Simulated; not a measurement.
# C₄H₁₄MoO₆: one molecule under many settings

How do the results and run time of C₄H₁₄MoO₆ respond when the settings are drawn wide?

Method: the settings change from run to run; program: unnamed code, Gaussian basis.

## (1) The molecule

The structure was relaxed beforehand with PBE0-D4 in a triple-zeta def2 set. Mo takes a core potential in def2 sets; no spin-orbit term is included.

SMILES `C[O][Mo]([OH])([OH])([O]C)([O]C)[O]C`, 25 atoms, charge 0, spin multiplicity 1.

Atoms are counted from 1 here; the program's logs count them from 0.

Bond lengths: C1–O2 1.387 Å, C1–H12 1.097 Å, C1–H13 1.094 Å, C1–H14 1.097 Å, O2–Mo3 1.875 Å, Mo3–O4 1.951 Å, Mo3–O5 1.947 Å, Mo3–O6 1.893 Å, Mo3–O8 1.857 Å, Mo3–O10 1.849 Å, O4–H15 0.959 Å, O5–H16 0.959 Å, O6–C7 1.383 Å, C7–H17 1.098 Å, C7–H18 1.094 Å, C7–H19 1.101 Å, O8–C9 1.390 Å, C9–H20 1.096 Å and more. Angles: O2–C1–H12 109.7°, O2–C1–H13 109.4°, O2–C1–H14 110.3°, H12–C1–H13 109.0°, H12–C1–H14 109.2°, H13–C1–H14 109.2°, C1–O2–Mo3 132.2°, O2–Mo3–O4 86.7°, O2–Mo3–O5 84.0°, O2–Mo3–O6 168.5°, O2–Mo3–O8 87.2°, O2–Mo3–O10 101.1°, O4–Mo3–O5 85.3°, O4–Mo3–O6 88.0°, O4–Mo3–O8 173.3°, O4–Mo3–O10 85.0°, O5–Mo3–O6 85.4°, O5–Mo3–O8 91.3° and more.

## (2) CAM-B3LYP/def2-SVPD

Options: a point charge of 0.50 e beside it, the search for lower states set to light.

in.yaml

```yaml
crystal:
  periodic: [false, false, false]
  atoms:
    - {symbol: C, position_ang: [1.294744, -2.421876, -1.000693]}
    - {symbol: O, position_ang: [1.452036, -1.175091, -0.413967]}
    - {symbol: Mo, position_ang: [0.221629, 0.158046, 0.061161]}
    - {symbol: O, position_ang: [-0.859862, -0.464208, -1.438992]}
    - {symbol: O, position_ang: [-0.632913, -1.274405, 1.065944]}
    - {symbol: O, position_ang: [-1.253740, 1.213085, 0.602281]}
    - {symbol: C, position_ang: [-2.622751, 1.029942, 0.539484]}
    - {symbol: O, position_ang: [1.339918, 0.550961, 1.490508]}
    - {symbol: C, position_ang: [2.043132, -0.243266, 2.388283]}
    - {symbol: O, position_ang: [0.723312, 1.526680, -1.076390]}
    - {symbol: C, position_ang: [0.026598, 2.380399, -1.924130]}
    - {symbol: H, position_ang: [0.691832, -3.065404, -0.347637]}
    - {symbol: H, position_ang: [2.276625, -2.881382, -1.145080]}
    - {symbol: H, position_ang: [0.795883, -2.325561, -1.972870]}
    - {symbol: H, position_ang: [-1.272239, -1.321325, -1.313263]}
    - {symbol: H, position_ang: [-1.487133, -1.094035, 1.463594]}
    - {symbol: H, position_ang: [-2.899131, 0.580900, -0.424163]}
    - {symbol: H, position_ang: [-3.130142, 1.993483, 0.646601]}
    - {symbol: H, position_ang: [-2.982303, 0.378107, 1.350457]}
    - {symbol: H, position_ang: [2.751330, -0.876139, 1.840386]}
    - {symbol: H, position_ang: [1.344764, -0.892178, 2.929974]}
    - {symbol: H, position_ang: [2.585385, 0.389960, 3.094763]}
    - {symbol: H, position_ang: [-0.481513, 1.792128, -2.695802]}
    - {symbol: H, position_ang: [-0.723325, 2.937209, -1.349682]}
    - {symbol: H, position_ang: [0.724765, 3.079668, -2.390465]}
basis:
  gaussian: {orbitals: def2-SVPD, point_charges: [{charge: 0.50, position_ang: [5.345, -0.692, -0.688]}]}
hamiltonian: {xc: {name: CAM-B3LYP}}
scf: {lower_state_search: light}
output: {forces: true}
```

On the command line:

```sh
$ dft run in.yaml --threads 11 --pin off --events-out ev --progress --plain --max-ram 174080MiB --backend cuda --devices 0, --max-vram 75GiB
```

Standard output, cut to the lines that bear on the results:

```text
Functional definition: CAM-B3LYP
  name "CAM-B3LYP"
  cite "Yanai, Tew & Handy, Chem. Phys. Lett. 393, 51 (2004) doi:10.1016/j.cplett.2004.06.011"
  cite "Iikura, Tsuneda, Yanai & Hirao, J. Chem. Phys. 115, 3540 (2001) doi:10.1063/1.1383587"
  cite "Becke, Phys. Rev. A 38, 3098 (1988) doi:10.1103/PhysRevA.38.3098"
  cite "Lee, Yang & Parr, Phys. Rev. B 37, 785 (1988) doi:10.1103/PhysRevB.37.785"
  cite "Vosko, Wilk & Nusair, Can. J. Phys. 58, 1200 (1980) doi:10.1139/p80-159"
[...]
  # Exact exchange under (alpha + beta erf(omega r))/r, Becke's under what is left of 1/r.
[...]
3003 factors; their error is unknown
1138 factors; integrals over basis functions are off by at most 7.1e-6 eV
[...]
mean field -18498.39674621 eV, -679.8035417594 hartree, gradient 2.9e-5 eV, S^2 0.000000; 0 other end points of the search recorded, 0 dependent functions left out
[...]
reference -18498.39694110 eV, -679.8035489216 hartree; 50, 50 occupied and 314, 314 virtual orbitals, 3003 factors
Total energy: -18498.39694110 eV, -679.8035489216 hartree
Atom 0 at     1.294744    -2.421876    -1.000693 Å, force    -0.046201    -0.103856    -0.037972 eV/Å
Atom 1 at     1.452036    -1.175091    -0.413967 Å, force     0.353287     0.030158     0.005035 eV/Å
Atom 2 at     0.221629     0.158046     0.061161 Å, force    -0.531537     0.480919     0.045701 eV/Å
[...]
Atom 9 at     0.723312     1.526680    -1.076390 Å, force     0.115981    -0.198872     0.185144 eV/Å
Atom 10 at     0.026598     2.380399    -1.924130 Å, force    -0.035907     0.122144    -0.121356 eV/Å
Atom 11 at     0.691832    -3.065404    -0.347637 Å, force    -0.073362    -0.095894     0.085734 eV/Å
Atom 12 at     2.276625    -2.881382    -1.145080 Å, force     0.155981    -0.132085    -0.039675 eV/Å
Atom 13 at     0.795883    -2.325561    -1.972870 Å, force    -0.057165     0.006794    -0.136473 eV/Å
Atom 14 at    -1.272239    -1.321325    -1.313263 Å, force    -0.141898    -0.099793    -0.077449 eV/Å
Atom 15 at    -1.487133    -1.094035     1.463594 Å, force    -0.122606    -0.084824     0.121336 eV/Å
Atom 16 at    -2.899131     0.580900    -0.424163 Å, force    -0.019805    -0.055242    -0.146116 eV/Å
Atom 17 at    -3.130142     1.993483     0.646601 Å, force    -0.069532     0.146700     0.009939 eV/Å
Atom 18 at    -2.982303     0.378107     1.350457 Å, force    -0.014443    -0.089290     0.115438 eV/Å
Atom 19 at     2.751330    -0.876139     1.840386 Å, force     0.109120    -0.152158    -0.095793 eV/Å
Atom 20 at     1.344764    -0.892178     2.929974 Å, force    -0.081337    -0.112189     0.080415 eV/Å
Atom 21 at     2.585385     0.389960     3.094763 Å, force     0.085776     0.102146     0.130740 eV/Å
Atom 22 at    -0.481513     1.792128    -2.695802 Å, force    -0.073908    -0.102832    -0.114265 eV/Å
Atom 23 at    -0.723325     2.937209    -1.349682 Å, force    -0.097532     0.071702     0.101693 eV/Å
Atom 24 at     0.724765     3.079668    -2.390465 Å, force     0.101478     0.119227    -0.070330 eV/Å
Dipole moment:    -0.585526    -0.049168     0.086370 e Å
```

It took 2.8 s on 1 × H100 with 11 threads of AMD EPYC 7R13, shared host.

Largest force 0.718 eV/Å, dipole 2.85 D.

## (3) CCSD/def2-SVP

Set apart from the defaults: a grid of angular degree 23, correlated electrons set to outside_noble_gas, 4 DIIS vectors.

in.yaml, as its differences from that of step 2:

```diff
@@ -29,5 +29,4 @@
 basis:
-  gaussian: {orbitals: def2-SVPD, point_charges: [{charge: 0.50, position_ang: [5.345, -0.692, -0.688]}]}
-hamiltonian: {xc: {name: CAM-B3LYP}}
-scf: {lower_state_search: light}
-output: {forces: true}
+  gaussian: {orbitals: def2-SVP, final_grid: {core_spheres: 8, valence_spheres: 7, degree: 23}}
+hamiltonian: {xc: {name: HF}}
+correlation: {method: ccsd, electrons: outside_noble_gas, diis_vectors: 4}
```

Launched as before.

Standard output, cut to the lines that bear on the results:

```text
Functional definition: HF
  name "HF"
  cite "Fock, Z. Phys. 61, 126 (1930) doi:10.1007/BF01340294"
  parent pbe
[...]
2405 factors; integrals over basis functions are off by at most 1.3e-3 eV
[...]
mean field -18390.18712826 eV, -675.8269116469 hartree, gradient 1.9e-6 eV, S^2 0.000000; 0 other end points of the search recorded, 0 dependent functions left out
14 core orbitals not correlated: weight in the atoms' cores, before any rotation towards them, 0.992 or more for the frozen orbitals, at most 0.004 for the correlated occupied ones
reference -18390.18712826 eV, -675.8269116469 hartree; 36, 36 occupied and 191, 191 virtual orbitals, 2405 factors
second order -54.82913362 eV of doubles, -0.00000000 eV of singles
cycle   1  -52.22795016 eV  change     2.6e0 eV  update   3.8e-1
[...]
cycle  15  -55.30655191 eV  change    2.9e-5 eV  update   1.9e-5
Total energy: -18445.49368016 eV, -677.8593899413 hartree
```

Wall time 3.3 s (1 × H100 with 11 threads of AMD EPYC 7R13, shared host).

T1 0.024.

## (4) B97M-V/def2-TZVP

in.yaml, as its differences from that of step 3:

```diff
@@ -29,4 +29,4 @@
 basis:
-  gaussian: {orbitals: def2-SVP, final_grid: {core_spheres: 8, valence_spheres: 7, degree: 23}}
-hamiltonian: {xc: {name: HF}}
-correlation: {method: ccsd, electrons: outside_noble_gas, diis_vectors: 4}
+  gaussian: {orbitals: def2-TZVP}
+hamiltonian: {xc: {name: B97M-V}}
+output: {forces: true}
```

Same command.

Standard output, cut to the lines that bear on the results:

```text
Functional definition: B97M-V
  name "B97M-V"
  cite "Mardirossian & Head-Gordon, J. Chem. Phys. 142, 074111 (2015) doi:10.1063/1.4907719"
  cite "Becke, J. Chem. Phys. 107, 8554 (1997) doi:10.1063/1.475007"
  cite "Vydrov & Van Voorhis, J. Chem. Phys. 133, 244103 (2010) doi:10.1063/1.3521275"
  # Of w^i u^j: cxij and so on, Table III.
[...]
  gx(w, u) = cx00 + cx01*u + cx02*u^2 + (cx10 + cx11*u)*w
  gss(w, u) = css00 + css02*u^2 + css10*w + (css32*w^3 + css42*w^4)*u^2
  gos(w, u) = cos00 + cos01*u + cos03*u^3 + cos10*w + cos32*w^3*u^2
[...]
      + integral(e_c_pw_mod_opposite_spin*gos(b97_w_opposite, b97_u_opposite)) + vv10(b, c)
2550 factors; their error is unknown
[...]
mean field -18522.10924276 eV, -680.6749599347 hartree, gradient 3.5e-5 eV, S^2 0.000000; 0 other end points of the search recorded, 0 dependent functions left out
[...]
Atom 15 at    -1.487133    -1.094035     1.463594 Å, force     0.034079    -0.013528    -0.015408 eV/Å
Atom 16 at    -2.899131     0.580900    -0.424163 Å, force     0.026915     0.058338     0.139459 eV/Å
Atom 17 at    -3.130142     1.993483     0.646601 Å, force     0.070212    -0.163188    -0.017305 eV/Å
Atom 18 at    -2.982303     0.378107     1.350457 Å, force     0.040746     0.079303    -0.110617 eV/Å
Atom 19 at     2.751330    -0.876139     1.840386 Å, force    -0.101462     0.088051     0.093409 eV/Å
Atom 20 at     1.344764    -0.892178     2.929974 Å, force     0.109182     0.090097    -0.074395 eV/Å
Atom 21 at     2.585385     0.389960     3.094763 Å, force    -0.086384    -0.121467    -0.111932 eV/Å
Atom 22 at    -0.481513     1.792128    -2.695802 Å, force     0.073559     0.103631     0.113749 eV/Å
Atom 23 at    -0.723325     2.937209    -1.349682 Å, force     0.102791    -0.076571    -0.092569 eV/Å
Atom 24 at     0.724765     3.079668    -2.390465 Å, force    -0.132648    -0.112700     0.071728 eV/Å
Dipole moment:    -0.277721    -0.105528     0.060637 e Å
```

It took 3.4 s on 1 × H100 with 11 threads of AMD EPYC 7R13, shared host.

Largest force 0.408 eV/Å, dipole 1.46 D.

## (5) PBE/STO-3G

Options: multiplicity 3, D3(BJ) with three-body dispersion, the search for lower states set to light.

in.yaml, as its differences from that of step 4:

```diff
@@ -29,4 +29,5 @@
 basis:
-  gaussian: {orbitals: def2-TZVP}
-hamiltonian: {xc: {name: B97M-V}}
-output: {forces: true}
+  gaussian: {orbitals: STO-3G}
+magnetization: {spin_polarized: true, initial_magnetization: 2}
+hamiltonian: {xc: {name: PBE}, dispersion: d3bjatm}
+scf: {lower_state_search: light}
```

On the command line:

```sh
$ dft run in.yaml --threads 11 --pin off --events-out ev --progress --plain --max-ram 174080MiB --backend cpu
```

Standard output, cut to the lines that bear on the results:

```text
Functional definition: PBE
  name "PBE"
  cite "Perdew, Burke & Ernzerhof, Phys. Rev. Lett. 77, 3865 (1996) doi:10.1103/PhysRevLett.77.3865"
  parent pbe
[...]
1295 factors; integrals over basis functions are off by at most 1.4e-4 eV
[...]
mean field -123560.17717561 eV, -4540.7527591077 hartree, gradient 1.2e-6 eV, S^2 2.003108; 10 other end points of the search recorded, 0 dependent functions left out
reference -123560.17721409 eV, -4540.7527605215 hartree; 65, 63 occupied and 26, 28 virtual orbitals, 1295 factors
Total energy: -123560.84464726 eV, -4540.7772882381 hartree
```

Wall time 15 s (11 threads of AMD EPYC 7R13, shared host).

⟨S²⟩ 2.003.

## (6) B97/x2c-TZVPPall

Options: the search for lower states set to light.

in.yaml, as its differences from that of step 5:

```diff
@@ -29,5 +29,4 @@
 basis:
-  gaussian: {orbitals: STO-3G}
-magnetization: {spin_polarized: true, initial_magnetization: 2}
-hamiltonian: {xc: {name: PBE}, dispersion: d3bjatm}
+  gaussian: {orbitals: x2c-TZVPPall}
+hamiltonian: {xc: {name: B97}}
 scf: {lower_state_search: light}
```

On the command line:

```sh
$ dft run in.yaml --threads 11 --pin off --events-out ev --progress --plain --max-ram 174080MiB --backend cuda --devices 0, --max-vram 75GiB
```

Standard output, cut to the lines that bear on the results:

```text
Functional definition: B97
  name "B97"
  cite "Becke, J. Chem. Phys. 107, 8554 (1997) doi:10.1063/1.475007"
[...]
      + integral(e_c_pw_opposite_spin*poly(b97_u_opposite, cos0, cos1, cos2))
3061 factors; their error is unknown
[...]
mean field -126835.18070608 eV, -4661.1069189750 hartree, gradient 1.5e-5 eV, S^2 0.000000; 0 other end points of the search recorded, 0 dependent functions left out
reference -126835.18075696 eV, -4661.1069208451 hartree; 64, 64 occupied and 521, 521 virtual orbitals, 3061 factors
Total energy: -126835.18075696 eV, -4661.1069208451 hartree
Relativity: scalar
```

Wall time 3.9 s (1 × H100 with 11 threads of AMD EPYC 7R13, shared host).

## (7) B97M-V/def2-mTZVP

in.yaml, as its differences from that of step 6:

```diff
@@ -29,4 +29,4 @@
 basis:
-  gaussian: {orbitals: x2c-TZVPPall}
-hamiltonian: {xc: {name: B97}}
-scf: {lower_state_search: light}
+  gaussian: {orbitals: def2-mTZVP}
+hamiltonian: {xc: {name: B97M-V}}
+output: {forces: true}
```

The command is unchanged.

Standard output, cut to the lines that bear on the results:

```text
Functional definition: B97M-V
  name "B97M-V"
  cite "Mardirossian & Head-Gordon, J. Chem. Phys. 142, 074111 (2015) doi:10.1063/1.4907719"
  cite "Becke, J. Chem. Phys. 107, 8554 (1997) doi:10.1063/1.475007"
  cite "Vydrov & Van Voorhis, J. Chem. Phys. 133, 244103 (2010) doi:10.1063/1.3521275"
  # Of w^i u^j: cxij and so on, Table III.
[...]
  gx(w, u) = cx00 + cx01*u + cx02*u^2 + (cx10 + cx11*u)*w
  gss(w, u) = css00 + css02*u^2 + css10*w + (css32*w^3 + css42*w^4)*u^2
  gos(w, u) = cos00 + cos01*u + cos03*u^3 + cos10*w + cos32*w^3*u^2
[...]
      + integral(e_c_pw_mod_opposite_spin*gos(b97_w_opposite, b97_u_opposite)) + vv10(b, c)
2559 factors; their error is unknown
[...]
mean field -18520.08747150 eV, -680.6006612113 hartree, gradient 4.0e-5 eV, S^2 0.000000; 0 other end points of the search recorded, 0 dependent functions left out
[...]
Atom 15 at    -1.487133    -1.094035     1.463594 Å, force    -0.129280     0.052722     0.033509 eV/Å
Atom 16 at    -2.899131     0.580900    -0.424163 Å, force     0.000715     0.035225     0.106080 eV/Å
Atom 17 at    -3.130142     1.993483     0.646601 Å, force     0.034322    -0.131500    -0.015972 eV/Å
Atom 18 at    -2.982303     0.378107     1.350457 Å, force    -0.001610     0.050455    -0.086706 eV/Å
Atom 19 at     2.751330    -0.876139     1.840386 Å, force    -0.072633     0.051734     0.088694 eV/Å
Atom 20 at     1.344764    -0.892178     2.929974 Å, force     0.094920     0.056561    -0.046155 eV/Å
Atom 21 at     2.585385     0.389960     3.094763 Å, force    -0.058744    -0.115576    -0.074677 eV/Å
Atom 22 at    -0.481513     1.792128    -2.695802 Å, force     0.046428     0.104340     0.080132 eV/Å
Atom 23 at    -0.723325     2.937209    -1.349682 Å, force     0.061701    -0.052551    -0.087165 eV/Å
Atom 24 at     0.724765     3.079668    -2.390465 Å, force    -0.121686    -0.079461     0.042436 eV/Å
Dipole moment:    -0.257847    -0.094151     0.054943 e Å
```

It took 3.3 s on 1 × H100 with 11 threads of AMD EPYC 7R13, shared host.

Largest force 0.856 eV/Å, dipole 1.34 D.

## (8) rPW86-PBE/def2-mTZVP

This run has unrestricted orbitals, atoms shaken by 0.15 Å, D3(BJ) with three-body dispersion.

in.yaml

```yaml
crystal:
  periodic: [false, false, false]
  atoms:
    - {symbol: C, position_ang: [1.191542, -2.412160, -0.858003]}
    - {symbol: O, position_ang: [1.628282, -1.255147, -0.351031]}
    - {symbol: Mo, position_ang: [0.030632, 0.413010, -0.181057]}
    - {symbol: O, position_ang: [-1.055402, -0.288932, -1.398172]}
    - {symbol: O, position_ang: [-1.161093, -1.304225, 1.006163]}
    - {symbol: O, position_ang: [-1.168611, 1.119591, 0.345176]}
    - {symbol: C, position_ang: [-2.410219, 0.814909, 0.523131]}
    - {symbol: O, position_ang: [1.232827, 0.860083, 1.635566]}
    - {symbol: C, position_ang: [2.105242, -0.603333, 2.276087]}
    - {symbol: O, position_ang: [0.880620, 1.747164, -1.140080]}
    - {symbol: C, position_ang: [-0.058686, 2.491618, -1.741626]}
    - {symbol: H, position_ang: [1.012136, -2.985728, -0.238560]}
    - {symbol: H, position_ang: [2.402488, -3.028935, -1.114952]}
    - {symbol: H, position_ang: [0.876145, -2.303134, -1.969539]}
    - {symbol: H, position_ang: [-1.317395, -1.277682, -1.378301]}
    - {symbol: H, position_ang: [-1.450277, -1.039225, 1.437744]}
    - {symbol: H, position_ang: [-2.985631, 0.329369, -0.236597]}
    - {symbol: H, position_ang: [-3.146680, 1.992250, 0.778238]}
    - {symbol: H, position_ang: [-2.766302, 0.325632, 1.446568]}
    - {symbol: H, position_ang: [2.758334, -1.097895, 1.579172]}
    - {symbol: H, position_ang: [1.444823, -0.724988, 2.510150]}
    - {symbol: H, position_ang: [2.452163, 0.126206, 3.080297]}
    - {symbol: H, position_ang: [-0.592514, 1.859676, -2.725095]}
    - {symbol: H, position_ang: [-0.951931, 2.929592, -1.382999]}
    - {symbol: H, position_ang: [0.909667, 3.080521, -2.313458]}
basis:
  gaussian: {orbitals: def2-mTZVP}
magnetization: {spin_polarized: true, initial_magnetization: 0}
hamiltonian: {xc: {name: rPW86-PBE}, dispersion: d3bjatm}
```

Launched as before.

Standard output:

```text
Functional definition: rPW86-PBE
  name "rPW86-PBE"
  cite "Murray, Lee & Langreth, J. Chem. Theory Comput. 5, 2754 (2009) doi:10.1021/ct900365q"
  cite "Perdew, Burke & Ernzerhof, Phys. Rev. Lett. 77, 3865 (1996) doi:10.1103/PhysRevLett.77.3865"
  parent pbe
  exchange = rpw86_x
  correlation = pbe_c
2559 factors; their error is unknown
mean field evaluation 1: about -18466.2481 eV, gradient 1.3e2 eV
mean field evaluation 2: about -17773.6788 eV, gradient 3.5e2 eV
mean field evaluation 4: about -18403.4365 eV, gradient 1.5e2 eV
mean field evaluation 8: about -18529.2373 eV, gradient 4.5e-1 eV
mean field evaluation 16: about -18524.5442 eV, gradient 2.4e1 eV
mean field evaluation 32: about -18528.7804 eV, gradient 2.2e0 eV
mean field evaluation 64: about -18528.9548 eV, gradient 5.4e0 eV
mean field -18529.13992670 eV, -680.9333328042 hartree, gradient 1.6e-5 eV, S^2 0.000000; 6 other end points of the search recorded, 0 dependent functions left out
reference -18529.14012583 eV, -680.9333401218 hartree; 50, 50 occupied and 245, 245 virtual orbitals, 2559 factors
Total energy: -18529.84615860 eV, -680.9592863476 hartree
```

It took 5.5 s on 1 × H100 with 11 threads of AMD EPYC 7R13, shared host.

⟨S²⟩ 0.000.

(Continued in part 2 of 2.)
